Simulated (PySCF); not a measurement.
# Bh⁷⁹⁺, Bh⁸⁰⁺: ionisation energy in even-tempered 16s13p7d4f3g, part 2 of 2

Each state of bohrium is computed at each level; their differences give the ionisation energy. How far do the methods differ?

PySCF 2.14.0; even-tempered 16s13p7d4f3g, scalar relativity by spin-free X2C-1e. The scripts are equivalent inputs of a driver's runs.

## (3) Bh⁸⁰⁺: the ladder of methods

UHF:

Contents of input.py:

```python
from pyscf import gto, scf, dft, mp, cc
mol = gto.M(atom="Bh 0 0 0", charge=80, spin=1, symmetry="D2h",
            basis=gto.etbs([(0, 16, 29, 2.5), (1, 13, 37, 2.5), (2, 7, 37, 2.5), (3, 4, 150, 2.7), (4, 3, 220, 2.7)]),
            nucmod="G")
mf = scf.UHF(mol).sfx2c1e()
mf.irrep_nelec = {'Ag': (5, 4), 'B1g': (1, 1), 'B2g': (1, 1), 'B3g': (1, 1), 'B1u': (2, 2), 'B2u': (2, 2), 'B3u': (2, 2)}
mf.kernel()
```

What it wrote:

```text
damping factor = 0
level_shift factor = 0
DIIS = <class 'pyscf.scf.diis.CDIIS'>
diis_start_cycle = 1
diis_space = 10
diis_damp = 0
SCF conv_tol = 1e-09
SCF conv_tol_grad = None
number electrons alpha = 14  beta = 13
cycle= 1 E= -34701.1018824143  delta_E= -0.00754  |g|= 0.0389  |ddm|= 0.00491
cycle= 2 E= -34701.1018854088  delta_E= -2.99e-06  |g|= 0.000921  |ddm|= 0.000123
cycle= 3 E= -34701.1018854108  delta_E= -1.99e-09  |g|= 8.52e-06  |ddm|= 4.1e-06
cycle= 4 E= -34701.1018854108  delta_E= 3.64e-11  |g|= 4.97e-07  |ddm|= 7.68e-08
converged SCF energy = -34701.1018854108  <S^2> = 0.75002174  2S+1 = 2.0000217
```

It used 20 s of CPU time after the integrals (shared host).

The occupied shells:

| shell | electrons | mean orbital energy (eV) | spread (eV) | rms radius (bohr) |
| --- | --- | --- | --- | --- |
| 1s α | 1 | -176281.6 | 0 | 0.0118 |
| 1s β | 1 | -176281.4 | 0 | 0.0118 |
| 2s α | 1 | -40099.0 | 0 | 0.0481 |
| 2s β | 1 | -40087.3 | 0 | 0.0481 |
| 2p α | 3 | -32836.3 | 13.863 | 0.0476 |
| 2p β | 3 | -32822.4 | 2.966 | 0.0476 |
| 3s α | 1 | -14764.5 | 0 | 0.122 |
| 3s β | 1 | -14745.8 | 0 | 0.122 |
| 3p α | 3 | -12746.6 | 17.207 | 0.129 |
| 3p β | 3 | -12725.7 | 7.581 | 0.129 |
| 3d α | 5 | -11318.5 | 23.902 | 0.118 |
| 3d β | 4 | -11305.0 | 18.082 | 0.118 |

⟨S²⟩ = 0.750, ⟨L²⟩ = 6.00.

Spin-orbit constants on these orbitals (cm⁻¹; bare nucleus, screened nucleus, mean field): 3d 1376000, 1247000, 1230000. To first order in LS coupling the lowest level has J = 5/2 and lies 152 eV below the centre of the term.

Spin-orbit coupling, absent here, splits the open shell strongly.

LDA:

Changes to input.py:

```diff
@@ -4,3 +4,3 @@
             nucmod="G")
-mf = scf.UHF(mol).sfx2c1e()
+mf = dft.UKS(mol, xc="LDA,VWN").sfx2c1e()
 mf.irrep_nelec = {'Ag': (5, 4), 'B1g': (1, 1), 'B2g': (1, 1), 'B3g': (1, 1), 'B1u': (2, 2), 'B2u': (2, 2), 'B3u': (2, 2)}
```

What it wrote:

```text
damping factor = 0
level_shift factor = 0
DIIS = <class 'pyscf.scf.diis.CDIIS'>
diis_start_cycle = 1
diis_space = 10
diis_damp = 0
SCF conv_tol = 1e-09
SCF conv_tol_grad = None
number electrons alpha = 14  beta = 13
XC functionals = LDA,VWN
    P. A. M. Dirac.,  Math. Proc. Cambridge Philos. Soc. 26, 376 (1930)
    F. Bloch.,  Z. Phys. 57, 545 (1929)
    S. H. Vosko, L. Wilk, and M. Nusair.,  Can. J. Phys. 58, 1200 (1980)
cycle= 1 E= -34684.3340595308  delta_E= -0.0456  |g|= 0.137  |ddm|= 0.0236
cycle= 2 E= -34684.3340747675  delta_E= -1.52e-05  |g|= 0.0101  |ddm|= 0.000496
cycle= 3 E= -34684.3340749547  delta_E= -1.87e-07  |g|= 0.00052  |ddm|= 5.5e-05
cycle= 4 E= -34684.3340749553  delta_E= -6.4e-10  |g|= 3.13e-06  |ddm|= 3.08e-06
converged SCF energy = -34684.3340749553  <S^2> = 0.75000275  2S+1 = 2.0000028
```

CPU time 2 s on a shared host, the integrals not counted.

PBE:

Changes to input.py:

```diff
@@ -4,3 +4,3 @@
             nucmod="G")
-mf = dft.UKS(mol, xc="LDA,VWN").sfx2c1e()
+mf = dft.UKS(mol, xc="PBE").sfx2c1e()
 mf.irrep_nelec = {'Ag': (5, 4), 'B1g': (1, 1), 'B2g': (1, 1), 'B3g': (1, 1), 'B1u': (2, 2), 'B2u': (2, 2), 'B3u': (2, 2)}
```

What it wrote:

```text
damping factor = 0
level_shift factor = 0
DIIS = <class 'pyscf.scf.diis.CDIIS'>
diis_start_cycle = 1
diis_space = 10
diis_damp = 0
SCF conv_tol = 1e-09
SCF conv_tol_grad = None
number electrons alpha = 14  beta = 13
XC functionals = PBE
    J. P. Perdew, K. Burke, and M. Ernzerhof.,  Phys. Rev. Lett. 77, 3865 (1996)
    J. P. Perdew, K. Burke, and M. Ernzerhof.,  Phys. Rev. Lett. 78, 1396 (1997)
    J. P. Perdew, K. Burke, and M. Ernzerhof.,  Phys. Rev. Lett. 77, 3865 (1996)
    J. P. Perdew, K. Burke, and M. Ernzerhof.,  Phys. Rev. Lett. 78, 1396 (1997)
cycle= 1 E= -34709.2584378666  delta_E= -0.0529  |g|=  0.1  |ddm|= 0.0184
cycle= 2 E= -34709.258440948  delta_E= -3.08e-06  |g|= 0.00191  |ddm|= 0.000194
cycle= 3 E= -34709.2584409523  delta_E= -4.25e-09  |g|= 9.8e-05  |ddm|= 7.7e-06
cycle= 4 E= -34709.2584409523  delta_E= -5.82e-11  |g|= 6.15e-06  |ddm|= 6.48e-07
converged SCF energy = -34709.2584409523  <S^2> = 0.75000451  2S+1 = 2.0000045
```

It used 2.6 s of CPU time after the integrals (shared host).

PBE0:

Changes to input.py:

```diff
@@ -4,3 +4,3 @@
             nucmod="G")
-mf = dft.UKS(mol, xc="PBE").sfx2c1e()
+mf = dft.UKS(mol, xc="PBE0").sfx2c1e()
 mf.irrep_nelec = {'Ag': (5, 4), 'B1g': (1, 1), 'B2g': (1, 1), 'B3g': (1, 1), 'B1u': (2, 2), 'B2u': (2, 2), 'B3u': (2, 2)}
```

What it wrote:

```text
damping factor = 0
level_shift factor = 0
DIIS = <class 'pyscf.scf.diis.CDIIS'>
diis_start_cycle = 1
diis_space = 10
diis_damp = 0
SCF conv_tol = 1e-09
SCF conv_tol_grad = None
number electrons alpha = 14  beta = 13
XC functionals = PBE0
    C. Adamo and V. Barone.,  J. Chem. Phys. 110, 6158 (1999)
    M. Ernzerhof and G. E. Scuseria.,  J. Chem. Phys. 110, 5029 (1999)
cycle= 1 E= -34707.6004074057  delta_E= -0.0316  |g|= 0.0663  |ddm|= 0.0137
cycle= 2 E= -34707.6004091991  delta_E= -1.79e-06  |g|= 0.00116  |ddm|= 0.000103
cycle= 3 E= -34707.6004092004  delta_E= -1.3e-09  |g|= 4.38e-05  |ddm|= 4.14e-06
cycle= 4 E= -34707.6004092004  delta_E= -7.28e-12  |g|= 4.02e-06  |ddm|= 2.95e-07
converged SCF energy = -34707.6004092004  <S^2> = 0.75000739  2S+1 = 2.0000074
```

It used 5.2 s of CPU time after the integrals (shared host).

r2SCAN:

Changes to input.py:

```diff
@@ -4,3 +4,3 @@
             nucmod="G")
-mf = dft.UKS(mol, xc="PBE0").sfx2c1e()
+mf = dft.UKS(mol, xc="R2SCAN").sfx2c1e()
 mf.irrep_nelec = {'Ag': (5, 4), 'B1g': (1, 1), 'B2g': (1, 1), 'B3g': (1, 1), 'B1u': (2, 2), 'B2u': (2, 2), 'B3u': (2, 2)}
```

What it wrote:

```text
damping factor = 0
level_shift factor = 0
DIIS = <class 'pyscf.scf.diis.CDIIS'>
diis_start_cycle = 1
diis_space = 10
diis_damp = 0
SCF conv_tol = 1e-09
SCF conv_tol_grad = None
number electrons alpha = 14  beta = 13
XC functionals = R2SCAN
    J. W. Furness, A. D. Kaplan, J. Ning, J. P. Perdew, and J. Sun.,  J. Phys. Chem. Lett. 11, 8208-8215 (2020)
    J. W. Furness, A. D. Kaplan, J. Ning, J. P. Perdew, and J. Sun.,  J. Phys. Chem. Lett. 11, 9248-9248 (2020)
    J. W. Furness, A. D. Kaplan, J. Ning, J. P. Perdew, and J. Sun.,  J. Phys. Chem. Lett. 11, 8208-8215 (2020)
    J. W. Furness, A. D. Kaplan, J. Ning, J. P. Perdew, and J. Sun.,  J. Phys. Chem. Lett. 11, 9248-9248 (2020)
cycle= 1 E= -34707.7446050433  delta_E= -0.0276  |g|= 0.0775  |ddm|= 0.0102
cycle= 2 E= -34707.7446070583  delta_E= -2.02e-06  |g|= 0.00143  |ddm|= 0.000106
cycle= 3 E= -34707.7446070594  delta_E= -1.09e-09  |g|= 1.95e-05  |ddm|= 2.71e-06
cycle= 4 E= -34707.7446070594  delta_E= 7.28e-12  |g|= 8.02e-07  |ddm|= 7.08e-08
converged SCF energy = -34707.7446070594  <S^2> = 0.75001034  2S+1 = 2.0000103
```

CPU time 7 s on a shared host, the integrals not counted.

B3LYP:

Changes to input.py:

```diff
@@ -4,3 +4,3 @@
             nucmod="G")
-mf = dft.UKS(mol, xc="R2SCAN").sfx2c1e()
+mf = dft.UKS(mol, xc="B3LYP").sfx2c1e()
 mf.irrep_nelec = {'Ag': (5, 4), 'B1g': (1, 1), 'B2g': (1, 1), 'B3g': (1, 1), 'B1u': (2, 2), 'B2u': (2, 2), 'B3u': (2, 2)}
```

What it wrote:

```text
damping factor = 0
level_shift factor = 0
DIIS = <class 'pyscf.scf.diis.CDIIS'>
diis_start_cycle = 1
diis_space = 10
diis_damp = 0
SCF conv_tol = 1e-09
SCF conv_tol_grad = None
number electrons alpha = 14  beta = 13
XC functionals = B3LYP
    P. J. Stephens, F. J. Devlin, C. F. Chabalowski, and M. J. Frisch.,  J. Phys. Chem. 98, 11623 (1994)
cycle= 1 E= -34707.861002148  delta_E= -0.0347  |g|= 0.0653  |ddm|= 0.0151
cycle= 2 E= -34707.8610039631  delta_E= -1.82e-06  |g|= 0.00147  |ddm|= 0.000123
cycle= 3 E= -34707.8610039644  delta_E= -1.24e-09  |g|= 4.74e-05  |ddm|= 3.22e-06
cycle= 4 E= -34707.8610039644  delta_E= -1.46e-11  |g|= 2.92e-06  |ddm|= 2.46e-07
converged SCF energy = -34707.8610039644  <S^2> = 0.7500065  2S+1 = 2.0000065
```

CPU time 5.2 s on a shared host, the integrals not counted.

PBEsol:

Changes to input.py:

```diff
@@ -4,3 +4,3 @@
             nucmod="G")
-mf = dft.UKS(mol, xc="B3LYP").sfx2c1e()
+mf = dft.UKS(mol, xc="PBEsol").sfx2c1e()
 mf.irrep_nelec = {'Ag': (5, 4), 'B1g': (1, 1), 'B2g': (1, 1), 'B3g': (1, 1), 'B1u': (2, 2), 'B2u': (2, 2), 'B3u': (2, 2)}
```

What it wrote:

```text
damping factor = 0
level_shift factor = 0
DIIS = <class 'pyscf.scf.diis.CDIIS'>
diis_start_cycle = 1
diis_space = 10
diis_damp = 0
SCF conv_tol = 1e-09
SCF conv_tol_grad = None
number electrons alpha = 14  beta = 13
XC functionals = PBEsol
    J. P. Perdew, A. Ruzsinszky, G. I. Csonka, O. A. Vydrov, G. E. Scuseria, L. A. Constantin, X. Zhou, and K. Burke.,  Phys. Rev. Lett. 100, 136406 (2008)
    J. P. Perdew, A. Ruzsinszky, G. I. Csonka, O. A. Vydrov, G. E. Scuseria, L. A. Constantin, X. Zhou, and K. Burke.,  Phys. Rev. Lett. 100, 136406 (2008)
cycle= 1 E= -34698.7873459684  delta_E= -0.0449  |g|= 0.057  |ddm|= 0.0191
cycle= 2 E= -34698.7873507497  delta_E= -4.78e-06  |g|= 0.00456  |ddm|= 0.000264
cycle= 3 E= -34698.7873507967  delta_E= -4.7e-08  |g|= 0.000286  |ddm|= 2.75e-05
cycle= 4 E= -34698.7873507969  delta_E= -1.89e-10  |g|= 1.04e-06  |ddm|= 1.61e-06
converged SCF energy = -34698.7873507969  <S^2> = 0.75000372  2S+1 = 2.0000037
```

CPU time 2.6 s on a shared host, the integrals not counted.

MP2 (outer shells):

Changes to input.py:

```diff
@@ -4,4 +4,5 @@
             nucmod="G")
-mf = dft.UKS(mol, xc="PBEsol").sfx2c1e()
+mf = scf.UHF(mol).sfx2c1e()
 mf.irrep_nelec = {'Ag': (5, 4), 'B1g': (1, 1), 'B2g': (1, 1), 'B3g': (1, 1), 'B1u': (2, 2), 'B2u': (2, 2), 'B3u': (2, 2)}
 mf.kernel()
+mp.UMP2(mf, frozen=5).kernel()
```

This step left no log, only its results.

CPU time 4.5 s on a shared host, the integrals not counted.

With 17 electrons correlated, the MP2 correlation energy is -0.75740 hartree (-0.24994 same spin, -0.50746 opposite spin); the SCS form gives -0.69226. Largest pairs of shells: 3d-3d -0.3364, 3p-3d -0.2427, 3p-3p -0.0742, 3s-3d -0.0581, 3s-3p -0.0396.

Radial density 4πr²ρ of Bh⁸⁰⁺ at UHF, without picture-change correction:

| r (bohr) | density | spin density |
| --- | --- | --- |
| 0.000247 | 24.1 | 0.000 |
| 0.000415 | 40.2 | 0.000 |
| 0.000698 | 65.1 | -0.001 |
| 0.00117 | 99.1 | -0.001 |
| 0.00197 | 140 | -0.001 |
| 0.00332 | 175 | -0.001 |
| 0.00558 | 182 | -0.001 |
| 0.00939 | 151 | 0.004 |
| 0.0158 | 140 | 0.063 |
| 0.0266 | 200 | 0.566 |
| 0.0447 | 184 | 3.244 |
| 0.0752 | 153 | 8.905 |
| 0.126 | 141 | 7.244 |
| 0.213 | 15.2 | 0.788 |
| 0.358 | 0.0888 | 0.005 |

## (4) How the shells move

Highest occupied Hartree-Fock shell of each state: Bh⁷⁹⁺ 3d at -11103.0 eV; Bh⁸⁰⁺ 3d β at -11305.0 eV.

## (5) The energy differences

Ionisation energy: Bh⁷⁹⁺ [Ar] 3d10 (1S) → Bh⁸⁰⁺ [Ar] 3d9 (2D).

| method | value (eV) | less the reference (eV) | CPU time, both states (s) |
| --- | --- | --- | --- |
| UHF | 11098.7 | +16.2 | 38 |
| LDA | 11091.7 | +9.2 | 3.9 |
| PBE | 11091.1 | +8.7 | 5.1 |
| PBE0 | 11093.6 | +11.2 | 10 |
| r2SCAN | 11094.9 | +12.5 | 14 |
| B3LYP | 11093.3 | +10.8 | 9.4 |
| PBEsol | 11090.9 | +8.5 | 5.1 |
| MP2 (outer shells) | 11100.4 | +17.9 | 47 |
| SCS-MP2 (outer shells) | 11100.1 | +17.6 | 47 |

Reference: 10930 ± 140 eV (theoretical estimate listed by NIST; NIST Atomic Spectra Database, ionization energies). A first-order spin-orbit estimate (lowest level to lowest level, LS coupling) adds -152.5 eV; the last energy column includes it. For this ion Breit and QED terms and the two-electron picture change, all absent here, are large against electron correlation.

Times are CPU seconds on a shared host without the integrals; correlated rows include their Hartree-Fock run, whose time holds the symmetry-adapted start and any spin-orbit constants, while functionals begin from orbitals already made.

## (6) Summary of results

What follows sums up all 2 parts.

| quantity | value |
| --- | --- |
| ionisation energy, Bh⁷⁹⁺ | UHF 11098.7, MP2 (outer shells) 11100.4 eV; reference 10930 ± 140 |

**Reading.** The methods span 9.423 eV, from PBEsol (11090.9) to MP2 (outer shells) (11100.4). The reference is uncertain or not like for like (spin-orbit coupling or other relativistic terms), so no ranking of close methods is drawn. All values hold for this basis alone; no basis-set limit was taken.
